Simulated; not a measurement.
# BaNa2NiP2O8 (P-3m1): from the first guess to the electronic structure

What volume does BaNa2NiP2O8 (P-3m1) take, and is it a metal or an insulator at this level? The pressure is brought towards zero step by step, and the electronic structure follows.

Computed with an electronic-structure code (DFT PBE, scalar-relativistic, plane waves, PAW, unless a step's input says otherwise).

## Step 1: The structure to begin with

The structure is trigonal, space group P-3m1 (No. 164). Conventional cell: a = 5.281 Å, b = 5.281 Å, c = 6.959 Å, α = 90.00°, β = 90.00°, γ = 120.00°. Ba (site symmetry -3m) is surrounded by 12 O at 2.78 to 3.05 Å. Around Ni (site symmetry -3m) lie 6 O at 2.04 Å. Na (site symmetry 3m) is surrounded by 7 O at 2.40 to 2.64 Å. P (site symmetry 3m) is surrounded by 4 O at 1.51 to 1.52 Å. O (site symmetry 3m) is surrounded by 1 P at 1.51 Å. Around O (site symmetry m) lie 1 P at 1.52 Å and 1 Ni at 2.04 Å.

Coordinates:

```
Ba Ni Na P O
1.0
     5.28060    0.00000    0.00000
    -2.64030    4.57313    0.00000
     0.00000    0.00000    6.95910
Ba Ni Na P O
1 1 2 2 8
Direct
  0.00000 0.00000 0.00000
  0.00000 0.00000 0.50000
  0.66667 0.33333 0.68130
  0.33333 0.66667 0.31870
  0.66667 0.33333 0.24370
  0.33333 0.66667 0.75630
  0.66667 0.33333 0.02684
  0.33333 0.66667 0.97316
  0.35679 0.17840 0.32306
  0.64321 0.82160 0.67694
  0.82160 0.17840 0.32306
  0.17840 0.82160 0.67694
  0.82160 0.64321 0.32306
  0.17840 0.35679 0.67694
```

Starting moments: Ni 2.00 μB.

## Step 2: Full relaxation

Input file input.yaml:

```yaml
crystal:
  lattice:
    - [5.2806, 0.0, 0.0]
    - [-2.6403, 4.57313375, 0.0]
    - [0.0, 0.0, 6.9591]
  atoms:
    - { symbol: Ba, position: [0.0, 0.0, 0.0] }
    - { symbol: Ni, position: [0.0, 0.0, 0.5], spin: 2.0 }
    - { symbol: Na, position: [0.66666667, 0.33333333, 0.681298] }
    - { symbol: Na, position: [0.33333333, 0.66666667, 0.318702] }
    - { symbol: P, position: [0.66666667, 0.33333333, 0.2437] }
    - { symbol: P, position: [0.33333333, 0.66666667, 0.7563] }
    - { symbol: O, position: [0.66666667, 0.33333333, 0.026836] }
    - { symbol: O, position: [0.33333333, 0.66666667, 0.973164] }
    - { symbol: O, position: [0.356792, 0.178396, 0.323064] }
    - { symbol: O, position: [0.643208, 0.821604, 0.676936] }
    - { symbol: O, position: [0.821604, 0.178396, 0.323064] }
    - { symbol: O, position: [0.178396, 0.821604, 0.676936] }
    - { symbol: O, position: [0.821604, 0.643208, 0.323064] }
    - { symbol: O, position: [0.178396, 0.356792, 0.676936] }
basis:
  ecutwfc: 420
  ecutrho_ratio: 4
kpoints:
  mp_grid: { grid: [6, 6, 4] }
hamiltonian:
  xc: pbe
scf:
  occupations: { method: gaussian, width: 0.05 }
output:
  forces: true
  stress: true
  eigenvalues: true
  populations: true
magnetization:
  spin_polarized: true
relax:
  f_tol: 0.01
  max_steps: 60
  cell: { stress_tol: 0.04 }
```

The run is started by

```
$ dft run input.yaml --threads 4 --pin off --max-ram 10240MiB --backend cpu --events-out ev --progress --plain --runs-dir out
```

Further steps of the session: The electronic structure.

What does the calculation give? Wanted: space group; conventional cell; volume; pressure; gap; spin moments in spheres.

The runs gave:

| quantity | value |
| --- | --- |
| space group | P-3m1 (No. 164) |
| conventional cell | a = 5.370 Å, b = 5.370 Å, c = 7.057 Å, α = 90.00°, β = 90.00°, γ = 120.00° |
| volume | 12.590 Å³/atom |
| pressure | 0.00 GPa |
| gap | 1.44 eV on the path, direct |
| spin moments in spheres | Ni 1.65 μB |

Over the one relaxation shown the cell moved from 12.00 to 12.59 Å³/atom, a change of +4.9 %, where the pressure is zero within 0.01 GPa. Only this one magnetic order is considered here. The valence top lies at L and the conduction bottom at M, 1.44 eV higher: a direct gap; the top 0.3 eV of the valence band is led by Ni 3d (74 % of the projected weight, then O 2p with 25 %), the lowest 0.3 eV of the conduction band by Ni 3d (81 % of the projected weight). A measured lattice constant a of BaNa2NiP2O8 is 5.2806 Å (100 K; “Bose-Einstein condensation of a two-magnon bound state in a spin-one triangular lattice”, 2023, arxiv:2306.09695); the calculated 5.370 Å misses it by +1.7 %. The calculation is for 0 K without zero-point motion. A measured lattice constant c of BaNa2NiP2O8 is 6.9591 Å (100 K; “Bose-Einstein condensation of a two-magnon bound state in a spin-one triangular lattice”, 2023, arxiv:2306.09695); the calculated 7.057 Å misses it by +1.4 %.

The gaps are Kohn-Sham values of a semilocal functional, not quasiparticle or optical gaps. Such gaps usually fall short of the measured ones.

**Sources of the measured values.**

Single-crystal X-ray diffraction at 100 K on flux-grown material gives a = 5.2806 ± 0.0004 Å and c = 6.9591 ± 0.0005 Å [1]. The refinement favours P-3m1 over the previously reported P-3, which gave higher R-factors [1]. Thermal expansion and zero-point motion generally make a measured cell slightly larger than a static one.

Specific heat in zero field, with the lattice part estimated from the nonmagnetic Mg analogue, has a sharp peak at 0.43 K, marking the onset of long-range magnetic order [1].

Magnetization at 2 K, above that transition, reaches about 2.31 μB per Ni at 7 T for field along c and 2.23 μB in the ab plane [1]. Saturation needs a smaller field along c, from which the source concludes that the anisotropy is easy-axis [1].

Neutron diffraction on co-aligned crystals at 0.08 K shows collinear up-up-down order within the layers, with propagation vector (1/3, 1/3, 0.293) and a moment amplitude of 1.40 ± 0.01 μB [1]. The order is incommensurate along c, so this is the amplitude of a modulation, not a uniform site moment; quantum fluctuations and finite temperature can both reduce it.

Inelastic neutron scattering at 0.06 K, in the polarized state with field along c, gives a nearest-neighbour transverse exchange J ≈ 0.032 ± 0.001 meV (antiferromagnetic), from a fit of the one-magnon dispersion to a spin-1 XXZ model [1]. The dispersion formula used corresponds to counting each bond once.

Sources

[1] "Bose-Einstein condensation of a two-magnon bound state in a spin-one triangular lattice" (2023, arXiv:2306.09695)

From “Bose-Einstein condensation of a two-magnon bound state in a spin-one triangular lattice”, 2023, arxiv:2306.09695, for a bulk crystal of BaNa2NiP2O8 at 100 K: lattice constant a 5.2806 ± 0.0004 Å; lattice constant c 6.9591 ± 0.0005 Å.

Time and hardware: of two timed runs behind this (inputs of 14 atoms), the shorter took 48 s of wall time and the longer 1.9 min, on 4 threads of Intel Xeon Platinum 8488C (Sapphire Rapids). For example: PBE cell relaxation, 1.9 min. The hosts were shared, so the times are rough. The program was a development build.
